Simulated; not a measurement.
**CO on a W(110) slab cut from the Im-3m phase: an adsorbate along a line and in height**

A grid of calculations on CO on a W(110) slab cut from the Im-3m phase (12 atoms of substrate and one adsorbate in a 2 × 2 cell), to see where the energy is lowest and how it rises around there.

The COD cell was measured well above room temperature, so it is larger than a cold one.

Method: DFT PBE, scalar-relativistic, plane waves, PAW.

2 further runs of the same task are left out: 2 set aside as unsound or not needed. Runs told in other sessions of the task aren't counted.

## (1) The starting structure

The structure is orthorhombic, space group Cmm2 (No. 35). Conventional cell: a = 6.367 Å, b = 9.005 Å, c = 22.506 Å, α = 90.00°, β = 90.00°, γ = 90.00°. W (site symmetry mm2) is surrounded by 6 W at 2.70 to 2.76 Å. W (site symmetry 2) has 6 W at 2.70 to 2.76 Å in its first shell of neighbours. W (site symmetry m) has 8 W at 2.70 to 2.76 Å in its first shell of neighbours. W (site symmetry mm2) has 1 C at 2.19 Å in its first shell of neighbours. Only part of the 10 independent sites is listed.

Coordinates:

```
CELL_PARAMETERS angstrom
5.51433 0.00000 0.00000
-1.83811 5.19896 0.00000
0.00000 0.00000 22.50622
ATOMIC_POSITIONS crystal
W 0.25000 0.25000 0.17773
W 0.25000 0.75000 0.17773
W 0.75000 0.25000 0.17773
W 0.75000 0.75000 0.17773
W 0.00000 0.00000 0.27451
W 0.00000 0.50000 0.27451
W 0.50000 0.00000 0.27451
W 0.50000 0.50000 0.27451
W 0.25000 0.25000 0.37128
W 0.25000 0.75000 0.37128
W 0.75000 0.25000 0.37128
W 0.75000 0.75000 0.37128
C 0.25000 0.25000 0.46859
O 0.25000 0.25000 0.51969
```

This is the geometry at the first point of the grid.

## (2) The clean substrate in the cell of the map

A dipole layer in the vacuum cancels the field that periodic copies would set up if the slab's two faces differ.

input.yaml

```yaml
crystal:
  lattice:
    - [5.5143287196, 0.0, 0.0]
    - [-1.8381095732, 5.1989589751, 0.0]
    - [0.0, 0.0, 22.5062160745]
  atoms:
    - { symbol: W, position: [0.25, 0.25, 0.1777286767] }
    - { symbol: W, position: [0.25, 0.75, 0.1777286767] }
    - { symbol: W, position: [0.75, 0.25, 0.1777286767] }
    - { symbol: W, position: [0.75, 0.75, 0.1777286767] }
    - { symbol: W, position: [0.0, 0.0, 0.274508017] }
    - { symbol: W, position: [0.0, 0.5, 0.274508017] }
    - { symbol: W, position: [0.5, 0.0, 0.274508017] }
    - { symbol: W, position: [0.5, 0.5, 0.274508017] }
    - { symbol: W, position: [0.25, 0.25, 0.3712848062] }
    - { symbol: W, position: [0.25, 0.75, 0.3712848062] }
    - { symbol: W, position: [0.75, 0.25, 0.3712848062] }
    - { symbol: W, position: [0.75, 0.75, 0.3712848062] }
basis:
  ecutwfc: 420
kpoints:
  mp_grid: { grid: [5, 5, 1] }
hamiltonian:
  xc: pbe
  pseudopotentials: { kind: paw, paw: { folder: soft_1 } }
scf:
  occupations: { method: gaussian, width: 0.1 }
output:
  forces: true
  eigenvalues: true
efield:
  axis: 3
  dipole_correction: true
  ramp_width: 0.04
```

Started as:

```bash
$ dft run input.yaml --threads 4 --pin off --max-ram 12288MiB --backend cpu --events-out ev --progress --plain --runs-dir out
```

What it wrote:

```text
Warning: RAYON_NUM_THREADS=4 ignored (pool sized by the plan → 4); use --threads N
Engine: dft, aarch64-unknown-linux-gnu
Pseudopotentials: kind: paw
Pseudopotential: W, paw, valence charge 14, recommended cutoff 420 eV (normal), <dir>
Functional definition: PBE
  parameter kappa = 0.804
  parameter beta = 0.06672455060314922
  exchange = pbe_x(kappa = kappa, mu = beta*pi^2/3)
  correlation = pbe_c(beta = beta)
Crystal: 12 atoms, lattice volume = 645.226 Å³
Basis set: ecut = 420 eV, 12587 PW (Γ), exchange–correlation on 80×80×320 points (8 copies of the dense FFT grid, shifted against one another)
Bands: 101, of which v1, the nominal top of the filled ones, is band 84 counted from 1 (83 counted from 0)
Symmetry: 16 space group operations
k-points: 9 of 25
Non-local potential: W, projectors of the file, l = 0: 3, l = 1: 2, l = 2: 2, l = 3: 1
PAW form: soft (Blöchl's): semilocal exchange-correlation on the pseudo side does not see the compensation charge
PAW one-centre angular grid: W, 590 points (default); XC on 64 Gauss nodes
Initial density: superposition of atomic densities (neutral atoms: chi_scale 0, normalization atom)
Initial wavefunctions: pseudopotential atomic-orbital guess
Functional: x = pbe(κ = 0.804, μ = 0.2195149727645171), c = pbe(β = 0.06672455060314922)
SCF iter   1: F=—  HF=-124624.712870 eV  |F-HF|=—  |Δ(HF+E_count)|=         —  Δρ=3.82e-2  dr2=3.36e1  ethr=3.10e-3  p=-0.000 e·Å  D=-5.09e-8 V/Å  ΔV_dip=0.00 eV  dr2_dipole=5.34e-8  V_vac-E_F(+/−)=6.97/6.97 eV  ⟨swp⟩=10.9  Hψ=4313  notcnv=0
efield: sawtooth ramp at fractional position 0.7545 (placed from the atoms, in the widest stretch of the axis that holds none; the zero of the levels goes with the place), width 0.0400; the density the first Hamiltonian is built on has a dipole p = -0.000 e·Å; the dipole correction subtracts the counter field D = -5.09e-8 V/Å, which shifts the + side's vacuum level by +0.00 eV against the − side's; the planar-averaged density in the ramp window peaks in size at 1.3e-7 e/Å³
preconditioner: auto → LDOS  [metal: Δε(μ)=0.042 eV  Ē_g=4.741 eV  σ=0.100 eV  W_gap=0.23  n_scr=102 (ndim 8)  ℏωp=12.4 eV  f_vac=0.609  D(μ)=12.96/eV (n_scr^D=74)  β→1.0]
SCF iter   2: F=—  HF=-124619.927764 eV  |F-HF|=—  |Δ(HF+E_count)|=    4.79e0  Δρ=2.15e-2  dr2=6.55e0  ethr=3.10e-3  p=0.002 e·Å  D=6.43e-4 V/Å  ΔV_dip=-0.01 eV  dr2_dipole=2.84e-5  V_vac-E_F(+/−)=5.00/5.02 eV  ⟨swp⟩=4.0  Hψ=2208  notcnv=0  defer=74
SCF iter   3: F=—  HF=-124619.129703 eV  |F-HF|=—  |Δ(HF+E_count)|=   7.98e-1  Δρ=5.56e-3  dr2=6.64e-1  ethr=3.10e-3  p=-0.000 e·Å  D=-6.05e-5 V/Å  ΔV_dip=0.00 eV  dr2_dipole=9.19e-7  V_vac-E_F(+/−)=5.32/5.32 eV  ⟨swp⟩=3.1  Hψ=1833  notcnv=0  defer=60
SCF iter   4: F=—  HF=-124619.034303 eV  |F-HF|=—  |Δ(HF+E_count)|=   9.54e-2  Δρ=1.55e-3  dr2=2.10e-2  ethr=3.95e-4  p=0.000 e·Å  D=3.99e-5 V/Å  ΔV_dip=-0.00 eV  dr2_dipole=2.38e-6  V_vac-E_F(+/−)=5.01/5.01 eV  ⟨swp⟩=3.1  Hψ=1647  notcnv=0  defer=60
SCF iter   5: F=—  HF=-124619.032708 eV  |F-HF|=—  |Δ(HF+E_count)|=   1.60e-3  Δρ=4.57e-4  dr2=1.92e-3  ethr=1.25e-5  p=0.000 e·Å  D=1.07e-5 V/Å  ΔV_dip=-0.00 eV  dr2_dipole=9.32e-7  V_vac-E_F(+/−)=4.90/4.90 eV  ⟨swp⟩=3.0  Hψ=1566  notcnv=0  defer=60
SCF iter   6: F=—  HF=-124619.033342 eV  |F-HF|=—  |Δ(HF+E_count)|=   6.34e-4  Δρ=1.04e-4  dr2=1.49e-4  ethr=1.14e-6  p=0.000 e·Å  D=8.02e-6 V/Å  ΔV_dip=-0.00 eV  dr2_dipole=2.30e-8  V_vac-E_F(+/−)=4.85/4.85 eV  ⟨swp⟩=2.8  Hψ=1303  notcnv=0  defer=60
SCF iter   7: F=—  HF=-124619.033335 eV  |F-HF|=—  |Δ(HF+E_count)|=   6.35e-6  Δρ=3.48e-5  dr2=7.77e-6  ethr=8.87e-8  p=-0.000 e·Å  D=-7.69e-7 V/Å  ΔV_dip=0.00 eV  dr2_dipole=2.69e-9  V_vac-E_F(+/−)=4.85/4.85 eV  ⟨swp⟩=2.6  Hψ=1224  notcnv=0  defer=60
SCF iter   8: F=—  HF=-124619.033006 eV  |F-HF|=—  |Δ(HF+E_count)|=   3.29e-4  Δρ=7.35e-6  dr2=5.12e-7  ethr=4.62e-9  p=0.000 e·Å  D=8.24e-6 V/Å  ΔV_dip=-0.00 eV  dr2_dipole=3.54e-9  V_vac-E_F(+/−)=4.84/4.84 eV  ⟨swp⟩=3.0  Hψ=1722  notcnv=0  defer=60
SCF iter   9: F=-124619.033007 eV  HF=-124619.033007 eV  |F-HF|=1.41e-7  |Δ(HF+E_count)|=   4.74e-7  Δρ=2.68e-6  dr2=8.94e-8  ethr=5.95e-11  p=0.000 e·Å  D=6.23e-7 V/Å  ΔV_dip=-0.00 eV  dr2_dipole=1.71e-9  V_vac-E_F(+/−)=4.84/4.84 eV  ⟨swp⟩=23.0  Hψ=5290  notcnv=0
SCF 1 converged in 9 iterations: F = -124619.033007 eV  dr2 = 8.94e-8
SCF converged after 9 iterations
Free energy (F): -124619.033007 eV
Harris-Foulkes:  -124619.033007 eV  (|F-HF|=1.41e-7)
Internal energy: -124618.967727 eV  (E = F + TS)
E sigma→0 (E₀):  -124619.000367 eV
Entropy (-TS):   -0.065280 eV (-5.440 meV/atom)
Fermi energy:    3.253289 eV
Dipole field:    D = 0.000032 V/Å  (p = 0.000113 e·Å, saw-weighted, corrected)
Work function:   Φ+ = 4.8436 eV   Φ− = 4.8443 eV
Levels:          The Fermi level and band energies are counted from a zero that moves with the ramp; work functions are not
--- Per-component energies (eV) ---
  E_band       = -4180.250208
  E_kinetic    = 5035.922410
  E_local      = -179150.426350  (includes V_loc(G=0)·N_el)
  E_nonlocal   = -299.994898
  E_hartree    = 87468.121998
  E_xc         = -3195.223949
  E_vxc        = -2753.030629  (∫ρ·V_xc dr)
  E_paw        = -102933.313698  (= ΣΔE_a)
  E_vpaw       = -1948.955093  (= ΣTr[D̂ρ^β])
  E_aug_tail   = 0.001781  (compensation charges beyond the density's cutoff)
  E_efield     = 0.000000  (sawtooth field / dipole correction)
  E_vefield    = -0.000000  (∫n·V_field dr)
  E_ewald      = 68455.944979
  E_smearing   = -0.065280  (= −TS)
  E_closure    = 0.000000  (closes the sum)
  Σ components = -124619.033007   (vs F -124619.033007, Δ=0.00e0)
--- Forces (eV/Å), atoms counted from 1 ---
  atom   1  W      0.00000000     0.00000000     0.01638894
  atom   2  W      0.00000000     0.00000000     0.01638894
  atom   3  W      0.00000000    -0.00000000     0.01638894
  atom   4  W     -0.00000000     0.00000000     0.01638894
  atom   5  W     -0.00000000    -0.00000000    -0.00029450
  atom   6  W      0.00000000     0.00000000    -0.00029450
  atom   7  W     -0.00000000     0.00000000    -0.00029450
  atom   8  W      0.00000000     0.00000000    -0.00029450
  atom   9  W     -0.00000000     0.00000000    -0.01617002
  atom  10  W     -0.00000000     0.00000000    -0.01617002
  atom  11  W      0.00000000    -0.00000000    -0.01617002
  atom  12  W      0.00000000     0.00000000    -0.01617002
  max |Σ_I F_I| component: 3.02e-4 eV/Å
--- Band table (eV; the first three rows and the last of 9) ---
  k-point 0: bands = ["-70.8502", "-70.7715", "-70.7715", "-70.7338", "-70.6355", "-70.6199", "-70.5740", "-70.5740", "-70.5739", "-70.5739", "-70.5282", "-70.5190", "-35.6998", "-35.6998", "-35.6666", "-35.5493", "-35.4451", "-35.4451", "-35.2649", "-35.2392", "-35.2203", "-35.1966", "-35.1966", "-35.1774", "-35.0260", "-34.9175", "-34.9175", "-34.8906", "-34.8906", "-34.8461", "-34.8343", "-34.8134", "-34.7634", "-34.7634", "-34.7303", "-34.5601", "-34.5397", "-34.5397", "-34.5307", "-34.5002", "-34.4095", "-34.3365", "-34.3365", "-34.3246", "-34.2759", "-34.2759", "-34.2123", "-34.2122", "-5.4592", "-3.2827", "-2.7262", "-2.4549", "-2.4549", "-2.3923", "-2.1053", "-2.1053", "-1.8388", "-1.7917", "-0.9221", "-0.9221", "-0.8798", "-0.0050", "0.0450", "0.0450", "0.2685", "0.2685", "0.3087", "0.4553", "0.6549", "0.6549", "1.2068", "1.7523", "1.7523", "1.8185", "1.9950", "2.2115", "2.6220", "2.6712", "3.2223", "3.2746", "3.2746", "3.6588", "3.9921", "4.0263", "4.6577", "4.6577", "4.7711", "4.7711", "4.8562", "5.0574", "5.2913", "5.3207", "5.4532", "5.4532", "5.4894", "5.4894", "5.5390", "5.5424", "5.7547", "5.8023", "5.8023"]
  k-point 1: bands = ["-70.8428", "-70.7792", "-70.7680", "-70.7374", "-70.6297", "-70.6154", "-70.5798", "-70.5782", "-70.5696", "-70.5687", "-70.5325", "-70.5242", "-35.6728", "-35.6263", "-35.6185", "-35.5228", "-35.4219", "-35.4090", "-35.2852", "-35.2467", "-35.1874", "-35.1769", "-35.1307", "-35.1175", "-35.0751", "-34.9636", "-34.9428", "-34.9215", "-34.8805", "-34.8466", "-34.8325", "-34.8002", "-34.7411", "-34.7143", "-34.6895", "-34.6052", "-34.5947", "-34.5828", "-34.5536", "-34.5044", "-34.4045", "-34.4026", "-34.3811", "-34.3377", "-34.3292", "-34.2773", "-34.2529", "-34.2491", "-5.1204", "-2.9588", "-2.5651", "-2.3770", "-2.1418", "-2.1200", "-1.9992", "-1.8630", "-1.6776", "-1.5631", "-0.9563", "-0.5726", "-0.5262", "0.0572", "0.1528", "0.1938", "0.3159", "0.3286", "0.3397", "0.3704", "0.7651", "0.8721", "1.2272", "1.3701", "1.4376", "1.4955", "1.9267", "2.2437", "2.4717", "2.7067", "2.8205", "2.8401", "2.9712", "3.4083", "3.5405", "3.5490", "3.5700", "4.0414", "4.1201", "4.6459", "4.9089", "4.9176", "4.9761", "4.9944", "5.2119", "5.3279", "5.3525", "5.4292", "5.5761", "5.6440", "5.6975", "5.7933", "5.9489"]
  k-point 2: bands = ["-70.8234", "-70.7991", "-70.7586", "-70.7469", "-70.6143", "-70.6038", "-70.5953", "-70.5896", "-70.5582", "-70.5549", "-70.5440", "-70.5379", "-35.6051", "-35.5563", "-35.4544", "-35.4372", "-35.3894", "-35.3624", "-35.2939", "-35.2844", "-35.2212", "-35.1992", "-35.0697", "-35.0395", "-34.9937", "-34.9927", "-34.9255", "-34.9140", "-34.8460", "-34.8079", "-34.8073", "-34.7955", "-34.7518", "-34.7308", "-34.6958", "-34.6809", "-34.6650", "-34.5819", "-34.5741", "-34.5583", "-34.5459", "-34.5098", "-34.4619", "-34.4619", "-34.3109", "-34.2871", "-34.2861", "-34.2823", "-4.2278", "-3.1761", "-2.2365", "-1.8652", "-1.5397", "-1.4329", "-1.3900", "-1.3894", "-1.3377", "-1.0854", "-1.0104", "-0.3484", "0.0782", "0.1259", "0.1450", "0.2085", "0.2565", "0.2925", "0.3683", "0.6311", "0.9687", "0.9717", "1.1932", "1.3660", "1.4425", "1.4641", "1.6638", "1.8682", "2.0376", "2.0678", "2.0813", "2.3216", "2.3764", "2.4468", "3.0005", "3.1851", "3.3130", "3.6297", "3.6484", "3.8980", "4.0324", "4.2696", "4.6430", "4.6674", "4.8435", "4.9222", "4.9443", "5.2703", "5.2711", "5.3486", "5.4196", "5.4573", "5.5485"]
  k-point 8: bands = ["-70.8100", "-70.7741", "-70.7718", "-70.7718", "-70.5986", "-70.5853", "-70.5740", "-70.5740", "-70.5737", "-70.5737", "-70.5654", "-70.5541", "-35.4761", "-35.4761", "-35.4432", "-35.3469", "-35.3113", "-35.3038", "-35.3038", "-35.1130", "-35.0690", "-35.0690", "-35.0503", "-34.9736", "-34.9161", "-34.9161", "-34.9067", "-34.9067", "-34.8992", "-34.8970", "-34.8609", "-34.8570", "-34.7280", "-34.7280", "-34.6912", "-34.6336", "-34.6336", "-34.6207", "-34.6207", "-34.6156", "-34.5936", "-34.5731", "-34.5600", "-34.5010", "-34.4802", "-34.4754", "-34.4754", "-34.4683", "-3.8004", "-2.5633", "-1.7524", "-1.7055", "-1.7055", "-1.3223", "-1.1570", "-1.1383", "-0.9383", "-0.9383", "-0.1051", "-0.1051", "0.0295", "0.3337", "0.3337", "0.4150", "0.4150", "0.5099", "1.0691", "1.1014", "1.2493", "1.4610", "1.4610", "1.6517", "1.6607", "1.6607", "1.7528", "2.0114", "2.0114", "2.2469", "2.2963", "2.4580", "2.4703", "2.4703", "2.7181", "3.0928", "3.0928", "3.1377", "3.1724", "3.2584", "3.5761", "3.6854", "3.8589", "4.1924", "4.2216", "4.4587", "4.4587", "4.6212", "4.6354", "4.7638", "5.0549", "5.0549", "5.1044"]
```

Run time: 28 s. Hardware: 4 threads of Arm Neoverse N1, shared host; peak memory 1.5 GiB.

Read from this run: work function 4.84 eV.

Plane-averaged electrostatic potential energy of an electron across the slab, counted from the Fermi level:

(z (Å), V (eV)): (0.00, 4.84), (0.28, 4.84), (0.56, 4.83), (0.84, 4.81), (1.13, 4.78), (1.41, 4.72), (1.69, 4.59), (1.97, 4.33), (2.25, 3.82), (2.53, 2.81), (2.81, 0.86), (3.09, -3.14), (3.38, -9.89), (3.94, -17.87), (4.22, -17.04), (4.50, -12.96), (4.78, -6.72), (5.06, -3.26), (5.35, -5.86), (5.63, -12.25), (5.91, -17.13), (6.19, -18.62), (6.47, -16.86), (6.75, -11.75), (7.03, -5.44), (7.31, -3.31), (7.60, -7.19), (7.88, -13.40), (8.16, -17.22), (8.44, -17.80), (8.72, -15.20), (9.00, -9.35), (9.28, -2.70), (9.57, 1.06), (9.85, 2.92), (10.13, 3.87), (10.41, 4.36), (10.97, 4.72), (11.25, 4.78), (11.53, 4.81), (11.82, 4.83), (12.10, 4.84), (12.38, 4.84), (12.66, 4.84), (12.94, 4.84), (13.22, 4.84), (13.50, 4.84), (13.79, 4.84), (14.07, 4.84), (14.35, 4.84)

## (3) Plan of the scan

Atoms count from 1 in the order of the input.

CO is moved along a line over the surface and along the normal, above a rigid substrate.

- position of C13 along the diagonal of the surface cell, from above W9: 6 values from 0.00 to 2.65 Å, periodic
- height of C13 above the plane of W9: 7 values from 1.39 to 4.19 Å

Nothing else is relaxed. Points are written as (first, second).

Of the runs on the grid, 7 are shown in the steps below; the others differ only in the two coordinates.

## (4) The run at (1.59 Å, 1.39 Å)

input.yaml: that of step 2 with these lines changed.

```diff
@@ -18,2 +18,4 @@
     - { symbol: W, position: [0.75, 0.75, 0.3712848062] }
+    - { symbol: C, position: [0.5, 0.5, 0.4330455214] }
+    - { symbol: O, position: [0.5, 0.5, 0.4841425159] }
 basis:
```

Started as:

```bash
$ dft run input.yaml --threads 4 --pin off --max-ram 12288MiB --backend cpu --events-out ev --progress --plain --runs-dir out
```

What it wrote, shortened:

```text
Warning: RAYON_NUM_THREADS=4 ignored (pool sized by the plan → 4); use --threads N
[...]
[... 2 set-up lines as earlier in the session ...]
Pseudopotential: C, paw, valence charge 4, recommended cutoff 420 eV (normal), <dir>
Pseudopotential: O, paw, valence charge 6, recommended cutoff 420 eV (normal), <dir>
[... 1 set-up line as earlier in the session ...]
[...]
Crystal: 14 atoms, lattice volume = 645.226 Å³
Basis set: ecut = 420 eV, 12587 PW (Γ), exchange–correlation on 80×80×320 points (8 copies of the dense FFT grid, shifted against one another)
Bands: 107, of which v1, the nominal top of the filled ones, is band 89 counted from 1 (88 counted from 0)
Symmetry: 4 space group operations
Space group: Cmm2 (ITA 35), of the structure as read, at distance tolerance 8.6e-5 Å
k-points: 9 of 25
[...]
SCF converged after 11 iterations
Free energy (F): -125437.239829 eV
[...]
E sigma→0 (E₀):  -125437.206329 eV
Entropy (-TS):   -0.067001 eV (-4.786 meV/atom)
Fermi energy:    3.213151 eV
Dipole field:    D = -0.041361 V/Å  (p = -0.147483 e·Å, saw-weighted, corrected)
Work function:   Φ+ = 5.7943 eV   Φ− = 4.8634 eV
Levels:          The Fermi level and band energies are counted from a zero that moves with the ramp; work functions are not
[...]
--- Forces (eV/Å), atoms counted from 1 ---
  atom   1  W     -0.09556781    -0.13515329     0.14369761
  atom   2  W     -0.10363968     0.07328432    -0.08229509
  atom   3  W      0.10363968    -0.07328432    -0.08229509
  atom   4  W      0.09556781     0.13515329     0.14369761
  atom   5  W      0.00000000     0.00000000    -0.55648087
  atom   6  W      0.00000000     0.00000000    -0.02275851
  atom   7  W      0.00000000     0.00000000    -0.02275851
  atom   8  W      0.00000000     0.00000000    -0.44996587
[...]
--- Band table (eV; the first three rows and the last of 9) ---
[...]
```

It took 36 s on 4 threads of Arm Neoverse N1, shared host; peak memory 1.7 GiB.

From the log: work function 5.79 eV (top face), 4.86 eV (bottom face); dipole along +c -0.147 e·Å per cell.

## (5) Grid point (1.59 Å, 2.19 Å)

input.yaml: that of step 4 with these lines changed.

```diff
@@ -18,4 +18,4 @@
     - { symbol: W, position: [0.75, 0.75, 0.3712848062] }
-    - { symbol: C, position: [0.5, 0.5, 0.4330455214] }
-    - { symbol: O, position: [0.5, 0.5, 0.4841425159] }
+    - { symbol: C, position: [0.5, 0.5, 0.4685912567] }
+    - { symbol: O, position: [0.5, 0.5, 0.5196882513] }
 basis:
```

Started as:

```bash
$ dft run input.yaml --threads 4 --pin off --max-ram 12288MiB --backend cpu --events-out ev --progress --plain --runs-dir out
```

What it wrote, shortened:

```text
Warning: RAYON_NUM_THREADS=4 ignored (pool sized by the plan → 4); use --threads N
[...]
[... 5 set-up lines as earlier in the session ...]
[...]
Crystal: 14 atoms, lattice volume = 645.226 Å³
Basis set: ecut = 420 eV, 12587 PW (Γ), exchange–correlation on 80×80×320 points (8 copies of the dense FFT grid, shifted against one another)
Bands: 107, of which v1, the nominal top of the filled ones, is band 89 counted from 1 (88 counted from 0)
[... 2 set-up lines as earlier in the session ...]
k-points: 9 of 25
[...]
SCF converged after 10 iterations
Free energy (F): -125436.110208 eV
[...]
E sigma→0 (E₀):  -125436.075826 eV
Entropy (-TS):   -0.068764 eV (-4.912 meV/atom)
Fermi energy:    3.464266 eV
Dipole field:    D = -0.011748 V/Å  (p = -0.041890 e·Å, saw-weighted, corrected)
Work function:   Φ+ = 5.1495 eV   Φ− = 4.8851 eV
Levels:          The Fermi level and band energies are counted from a zero that moves with the ramp; work functions are not
[...]
--- Forces (eV/Å), atoms counted from 1 ---
  atom   1  W     -0.01498137    -0.02118685     0.02073908
  atom   2  W     -0.17090342     0.12084697     0.03329580
  atom   3  W      0.17090342    -0.12084697     0.03329580
  atom   4  W      0.01498137     0.02118685     0.02073908
  atom   5  W      0.00000000    -0.00000000    -0.09741054
  atom   6  W      0.00000000     0.00000000    -0.25113352
  atom   7  W     -0.00000000     0.00000000    -0.25113352
  atom   8  W      0.00000000     0.00000000    -0.15655690
[...]
--- Band table (eV; the first three rows and the last of 9) ---
[...]
```

It took 35 s on 4 threads of Arm Neoverse N1, shared host; peak memory 1.7 GiB.

Read from this run: work function 5.15 eV (top face), 4.89 eV (bottom face); dipole along +c -0.042 e·Å per cell.

[end of part 1 of 2]
